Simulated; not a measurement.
# AgO+ (singlet): PBE, r2SCAN, PBE0, B3LYP, wB97M-V, B2PLYP, RPA-PBE over vertical gaps between states, def2-SVP

Aim: run AgO+ (singlet) with these functionals over vertical gaps between states, and hold them against the top wave-function level at the same points.

Computed with an electronic-structure code, Gaussian basis. Level: def2-SVP, all electrons in the functionals, frozen cores in the correlation of double hybrids and RPA.

To be run: PBE, r2SCAN, PBE0, B3LYP, wB97M-V, B2PLYP, RPA-PBE, at charge 1, singlet; charge 1, triplet.

12 further runs of the same task are left out: 5 for a known fault of the program, 1 that didn't finish, 6 set aside as unsound or not needed.

### 1 What is computed

The geometry is a PBE0/def2-TZVP stationary point (not a proven minimum). No spin-orbit coupling is included. Elements past krypton take def2 core potentials.

2 atoms, charge 1, spin multiplicity 1.

Atoms are counted from 1 here; the program's logs count them from 0.

Bond lengths: Ag1–O2 1.957 Å.

No dispersion term is added; wB97M-V holds VV10 nonlocal correlation. B3LYP takes the VWN-RPA correlation.

The geometry shown and the zero of energy belong to the point charge 1, singlet. The yardstick, UCCSD(T), and other wave-function levels (R restricted, U unrestricted, valence and pair active spaces) come from earlier runs.

### 2 PBE, charge 1, singlet

The input, in.yaml:

```yaml
crystal:
  periodic: [false, false, false]
  atoms:
    - {symbol: Ag, position_ang: [0.000000, 0.000000, 0.000000]}
    - {symbol: O, position_ang: [0.000000, 0.000000, 1.957400]}
basis:
  gaussian: {orbitals: def2-SVP}
total_charge: 1
magnetization: {spin_polarized: true, initial_magnetization: 0}
hamiltonian: {xc: {name: PBE}}
output: {orbitals: {seedname: orbitals}}
```

Started as:

```bash
$ dft run in.yaml --threads 1 --pin off --events-out ev --progress --plain --max-ram 2393MiB
```

The program printed:

```text
Functional definition: PBE
  name "PBE"
  cite "Perdew, Burke & Ernzerhof, Phys. Rev. Lett. 77, 3865 (1996) doi:10.1103/PhysRevLett.77.3865"
  parent pbe
  parameter kappa = 0.804
  parameter beta = 0.06672455060314922
  exchange = pbe_x(kappa = kappa, mu = beta*pi^2/3)
  correlation = pbe_c(beta = beta)
425 factors; their error is unknown
mean field evaluation 1: about -6019.6140 eV, gradient 4.4e1 eV
mean field evaluation 2: about -5880.0344 eV, gradient 1.2e2 eV
mean field evaluation 4: about -6027.4395 eV, gradient 1.2e1 eV
mean field evaluation 8: about -6027.4397 eV, gradient 1.2e1 eV
mean field evaluation 16: about -6029.1138 eV, gradient 4.6e0 eV
mean field evaluation 32: about -5974.5342 eV, gradient 4.3e1 eV
mean field evaluation 64: about -6029.6337 eV, gradient 3.7e-1 eV
mean field evaluation 96: about -6023.4570 eV, gradient 3.0e1 eV
mean field evaluation 128: about -6025.8612 eV, gradient 1.3e1 eV
mean field evaluation 160: about -6027.5079 eV, gradient 7.5e-1 eV
mean field evaluation 192: about -6029.6236 eV, gradient 2.9e-4 eV
mean field evaluation 224: about -6026.6794 eV, gradient 1.7e1 eV
mean field -6029.62442151 eV, -221.5846104643 hartree, gradient 2.0e-6 eV, S^2 1.001933; 16 other end points of the search recorded, 0 dependent functions left out
reference -6029.62448352 eV, -221.5846127431 hartree; 13, 13 occupied and 32, 32 virtual orbitals, 425 factors
Total energy: -6029.62448352 eV, -221.5846127431 hartree
```

Wall time 26 s (1 thread of AMD EPYC, shared host).

From the report: ⟨S²⟩ of the determinant 1.002 (pure singlet: 0.00). The determinant is far from a pure spin state, so its energy mixes those of several spin states (harmless only where they are near-degenerate, as at dissociation).

### 3 PBE, charge 1, triplet

Changes to in.yaml since step 2:

```diff
@@ -8,3 +8,3 @@
 total_charge: 1
-magnetization: {spin_polarized: true, initial_magnetization: 0}
+magnetization: {spin_polarized: true, initial_magnetization: 2}
 hamiltonian: {xc: {name: PBE}}
```

The command is unchanged.

The program printed:

```text
Functional definition: PBE
  name "PBE"
  cite "Perdew, Burke & Ernzerhof, Phys. Rev. Lett. 77, 3865 (1996) doi:10.1103/PhysRevLett.77.3865"
  parent pbe
  parameter kappa = 0.804
  parameter beta = 0.06672455060314922
  exchange = pbe_x(kappa = kappa, mu = beta*pi^2/3)
  correlation = pbe_c(beta = beta)
425 factors; their error is unknown
mean field evaluation 1: about -6023.7900 eV, gradient 3.7e1 eV
mean field evaluation 2: about -5974.7274 eV, gradient 8.6e1 eV
mean field evaluation 4: about -6026.3667 eV, gradient 2.6e1 eV
mean field evaluation 8: about -6030.1976 eV, gradient 1.5e0 eV
mean field evaluation 16: about -6030.1974 eV, gradient 5.4e-5 eV
mean field evaluation 32: about -6028.3956 eV, gradient 1.6e1 eV
mean field -6030.19737448 eV, -221.6056660976 hartree, gradient 1.1e-5 eV, S^2 2.009587; 5 other end points of the search recorded, 0 dependent functions left out
reference -6030.19743735 eV, -221.6056684081 hartree; 14, 12 occupied and 31, 33 virtual orbitals, 425 factors
Total energy: -6030.19743735 eV, -221.6056684081 hartree
```

It took 4.3 s on 1 thread of AMD EPYC, shared host.

From the report: ⟨S²⟩ of the determinant 2.010 (pure triplet: 2.00).

From charge 1, singlet: -55.3 kJ/mol.

### 4 r2SCAN, charge 1, singlet

The input, in.yaml:

```yaml
crystal:
  periodic: [false, false, false]
  atoms:
    - {symbol: Ag, position_ang: [0.000000, 0.000000, 0.000000]}
    - {symbol: O, position_ang: [0.000000, 0.000000, 1.957400]}
basis:
  gaussian: {orbitals: def2-SVP}
total_charge: 1
magnetization: {spin_polarized: true, initial_magnetization: 0}
hamiltonian: {xc: {name: r2SCAN}}
```

Same command.

The program printed (excerpt; [...] marks lines left out):

```text
Functional definition: r2SCAN
  name "r2SCAN"
  cite "Furness, Kaplan, Ning, Perdew & Sun, J. Phys. Chem. Lett. 11, 8208 (2020) doi:10.1021/acs.jpclett.0c02405"
  cite "Furness, Kaplan, Ning, Perdew & Sun, J. Phys. Chem. Lett. 11, 9248 (2020) doi:10.1021/acs.jpclett.0c03077"
  parent r2scan
[...]
425 factors; their error is unknown
[...]
mean field -6031.81787225 eV, -221.6652182923 hartree, gradient 2.9e-6 eV, S^2 1.004080; 14 other end points of the search recorded, 0 dependent functions left out
reference -6031.81790010 eV, -221.6652193158 hartree; 13, 13 occupied and 32, 32 virtual orbitals, 425 factors
Total energy: -6031.81790010 eV, -221.6652193158 hartree
```

Run time: 41 s. Hardware: 1 thread of AMD EPYC, shared host.

From the report: ⟨S²⟩ of the determinant 1.004 (pure singlet: 0.00). The determinant is far from a pure spin state, so its energy mixes those of several spin states (harmless only where they are near-degenerate, as at dissociation).

### 5 r2SCAN, charge 1, triplet

Changes to in.yaml since step 4:

```diff
@@ -8,3 +8,3 @@
 total_charge: 1
-magnetization: {spin_polarized: true, initial_magnetization: 0}
+magnetization: {spin_polarized: true, initial_magnetization: 2}
 hamiltonian: {xc: {name: r2SCAN}}
```

The command is unchanged.

The program printed (excerpt; [...] marks lines left out):

```text
Functional definition: r2SCAN
  name "r2SCAN"
  cite "Furness, Kaplan, Ning, Perdew & Sun, J. Phys. Chem. Lett. 11, 8208 (2020) doi:10.1021/acs.jpclett.0c02405"
  cite "Furness, Kaplan, Ning, Perdew & Sun, J. Phys. Chem. Lett. 11, 9248 (2020) doi:10.1021/acs.jpclett.0c03077"
  parent r2scan
[...]
425 factors; their error is unknown
[...]
mean field -6032.41718525 eV, -221.6872426385 hartree, gradient 4.9e-6 eV, S^2 2.015598; 5 other end points of the search recorded, 0 dependent functions left out
reference -6032.41721105 eV, -221.6872435868 hartree; 14, 12 occupied and 31, 33 virtual orbitals, 425 factors
Total energy: -6032.41721105 eV, -221.6872435868 hartree
```

Run time: 13 s. Hardware: 1 thread of AMD EPYC, shared host.

From the report: ⟨S²⟩ of the determinant 2.016 (pure triplet: 2.00).

From charge 1, singlet: -57.8 kJ/mol.

### 6 PBE0, charge 1, singlet

Changes to in.yaml since step 5:

```diff
@@ -8,3 +8,4 @@
 total_charge: 1
-magnetization: {spin_polarized: true, initial_magnetization: 2}
-hamiltonian: {xc: {name: r2SCAN}}
+magnetization: {spin_polarized: true, initial_magnetization: 0}
+hamiltonian: {xc: {name: PBE0}}
+output: {orbitals: {seedname: orbitals}}
```

Launched as before.

The program printed (excerpt; [...] marks lines left out):

```text
Functional definition: PBE0
  name "PBE0"
  cite "Adamo & Barone, J. Chem. Phys. 110, 6158 (1999) doi:10.1063/1.478522"
  cite "Perdew, Burke & Ernzerhof, Phys. Rev. Lett. 77, 3865 (1996) doi:10.1103/PhysRevLett.77.3865"
  parent pbe
[...]
454 factors; integrals over basis functions are off by at most 6.5e-4 eV
[...]
mean field -6029.09908987 eV, -221.5653048825 hartree, gradient 1.5e-6 eV, S^2 1.003667; 5 other end points of the search recorded, 0 dependent functions left out
reference -6029.09913492 eV, -221.5653065381 hartree; 13, 13 occupied and 32, 32 virtual orbitals, 454 factors
Total energy: -6029.09913492 eV, -221.5653065381 hartree
```

Run time: 9.5 s. Hardware: 1 thread of AMD EPYC, shared host.

From the report: ⟨S²⟩ of the determinant 1.004 (pure singlet: 0.00). The determinant is far from a pure spin state, so its energy mixes those of several spin states (harmless only where they are near-degenerate, as at dissociation).

The fields below are evaluated on a grid from the run's orbitals.

Frontier orbitals at PBE0/def2-SVP (alpha spin), with the share of their density that lies nearest to each atom:

```
orbital  energy (eV)            lies on
   HOMO       -16.08  Ag1 64 %; O2 36 %
   LUMO       -12.31  O2 88 %; Ag1 12 %
```

ELF in a plane through or near 2 of the atoms.

Ten even steps from '0' (0.00) to '9' (0.94):
```
0000000000000000000000000000
0000000000000000000000000000
0000000000000000000000000000
0000000000000000000000000000
0000000000010000000000000000
0000000011111111112211000000
0000000123332113445543200000
0000001356653125778876410000
0000002577775127868998630000
0000002675166138725898630000
0000003675057138744898630000
0000002578775127868998630000
0000001356653125778876410000
0000000123332113445543200000
0000000011111111112211000000
0000000000000000000000000000
0000000000000000000000000000
0000000000000000000000000000
0000000000000000000000000000
0000000000000000000000000000
```
The map spans 7.2 Å across and 5.2 Å up, centred on the molecule. Atoms in the plane (x, y in Å): Ag1 (-1.0, 0.0), O2 (1.0, 0.0).

log10 of the density (e/Å³) in the same plane.

Values, 10 rows by 14 columns:
```
-4.0 -4.0 -4.0 -3.7 -3.4 -3.3 -3.4 -3.7 -4.0 -4.0 -4.0 -4.0 -4.0 -4.0
-4.0 -4.0 -3.4 -2.7 -2.3 -2.2 -2.3 -2.5 -2.8 -3.0 -3.3 -4.0 -4.0 -4.0
-4.0 -3.4 -2.8 -2.0 -1.5 -1.4 -1.5 -1.8 -1.8 -2.0 -2.2 -3.0 -4.0 -4.0
-4.0 -2.9 -2.2 -1.1 -0.3 -0.1 -0.5 -0.9 -0.7 -0.7 -1.1 -1.9 -3.1 -4.0
-3.7 -2.6 -1.7 -0.4  0.9  1.1  0.5 -0.2  0.5  0.5 -0.2 -1.3 -2.6 -3.8
-3.7 -2.5 -1.6 -0.2  1.1  0.6  0.8  0.0  0.8  0.9  0.1 -1.2 -2.5 -3.7
-3.8 -2.7 -1.9 -0.7  0.4  0.6  0.0 -0.5 -0.1  0.0 -0.6 -1.5 -2.8 -4.0
-4.0 -3.1 -2.5 -1.6 -0.9 -0.8 -1.0 -1.3 -1.3 -1.3 -1.6 -2.4 -3.6 -4.0
-4.0 -3.6 -3.0 -2.3 -1.8 -1.7 -1.8 -2.0 -2.1 -2.3 -2.6 -3.3 -4.0 -4.0
-4.0 -4.0 -3.9 -3.2 -2.8 -2.7 -2.8 -3.1 -3.5 -3.9 -4.0 -4.0 -4.0 -4.0
```
The map spans 7.2 Å across and 5.2 Å up, centred on the molecule. Atoms in the plane (x, y in Å): Ag1 (-1.0, 0.0), O2 (1.0, 0.0).

On the surface of density 0.002 e/bohr³ the electrostatic potential runs from 4.11 V near O2 to 9.33 V near Ag1.

The spin density lies nearest to O2 89 % (both signs); Ag1 11 % (both signs).

### 7 PBE0, charge 1, triplet

Changes to in.yaml since step 6:

```diff
@@ -8,3 +8,3 @@
 total_charge: 1
-magnetization: {spin_polarized: true, initial_magnetization: 0}
+magnetization: {spin_polarized: true, initial_magnetization: 2}
 hamiltonian: {xc: {name: PBE0}}
```

The command is unchanged.

The program printed:

```text
Functional definition: PBE0
  name "PBE0"
  cite "Adamo & Barone, J. Chem. Phys. 110, 6158 (1999) doi:10.1063/1.478522"
  cite "Perdew, Burke & Ernzerhof, Phys. Rev. Lett. 77, 3865 (1996) doi:10.1103/PhysRevLett.77.3865"
  parent pbe
  parameter a = 0.25
  parameter kappa = 0.804
  parameter beta = 0.06672455060314922
  exchange = (1 - a)*pbe_x(kappa = kappa, mu = beta*pi^2/3) + a*exact_x
  correlation = pbe_c(beta = beta)
454 factors; integrals over basis functions are off by at most 6.5e-4 eV
mean field evaluation 1: about -6025.2723 eV, gradient 3.1e1 eV
mean field evaluation 2: about -6022.1986 eV, gradient 4.5e1 eV
mean field evaluation 4: about -6029.7339 eV, gradient 1.1e0 eV
mean field evaluation 8: about -6029.7948 eV, gradient 2.2e-2 eV
mean field evaluation 16: about -6029.7948 eV, gradient 3.3e-5 eV
mean field -6029.79484725 eV, -221.5908734945 hartree, gradient 1.7e-5 eV, S^2 2.009944; 1 other end points of the search recorded, 0 dependent functions left out
reference -6029.79488969 eV, -221.5908750545 hartree; 14, 12 occupied and 31, 33 virtual orbitals, 454 factors
Total energy: -6029.79488969 eV, -221.5908750545 hartree
```

Wall time 3.5 s (1 thread of AMD EPYC, shared host).

From the report: ⟨S²⟩ of the determinant 2.010 (pure triplet: 2.00).

From charge 1, singlet: -67.1 kJ/mol.

### 8 B3LYP, charge 1, singlet

The input, in.yaml:

```yaml
crystal:
  periodic: [false, false, false]
  atoms:
    - {symbol: Ag, position_ang: [0.000000, 0.000000, 0.000000]}
    - {symbol: O, position_ang: [0.000000, 0.000000, 1.957400]}
basis:
  gaussian: {orbitals: def2-SVP}
total_charge: 1
magnetization: {spin_polarized: true, initial_magnetization: 0}
hamiltonian: {xc: {name: B3LYP}}
```

Launched as before.

The program printed (excerpt; [...] marks lines left out):

```text
Functional definition: B3LYP
  name "B3LYP"
  cite "Stephens, Devlin, Chabalowski & Frisch, J. Phys. Chem. 98, 11623 (1994) doi:10.1021/j100096a001"
  cite "Becke, Phys. Rev. A 38, 3098 (1988) doi:10.1103/PhysRevA.38.3098"
  cite "Lee, Yang & Parr, Phys. Rev. B 37, 785 (1988) doi:10.1103/PhysRevB.37.785"
  cite "Vosko, Wilk & Nusair, Can. J. Phys. 58, 1200 (1980) doi:10.1139/p80-159"
[...]
454 factors; integrals over basis functions are off by at most 6.5e-4 eV
[...]
mean field -6032.73965697 eV, -221.6990932559 hartree, gradient 2.6e-6 eV, S^2 1.003180; 9 other end points of the search recorded, 0 dependent functions left out
reference -6032.73987834 eV, -221.6991013909 hartree; 13, 13 occupied and 32, 32 virtual orbitals, 454 factors
Total energy: -6032.73987834 eV, -221.6991013909 hartree
```

It took 18 s on 1 thread of AMD EPYC, shared host.

From the report: ⟨S²⟩ of the determinant 1.003 (pure singlet: 0.00). The determinant is far from a pure spin state, so its energy mixes those of several spin states (harmless only where they are near-degenerate, as at dissociation).

(Continued in part 2 of 2.)
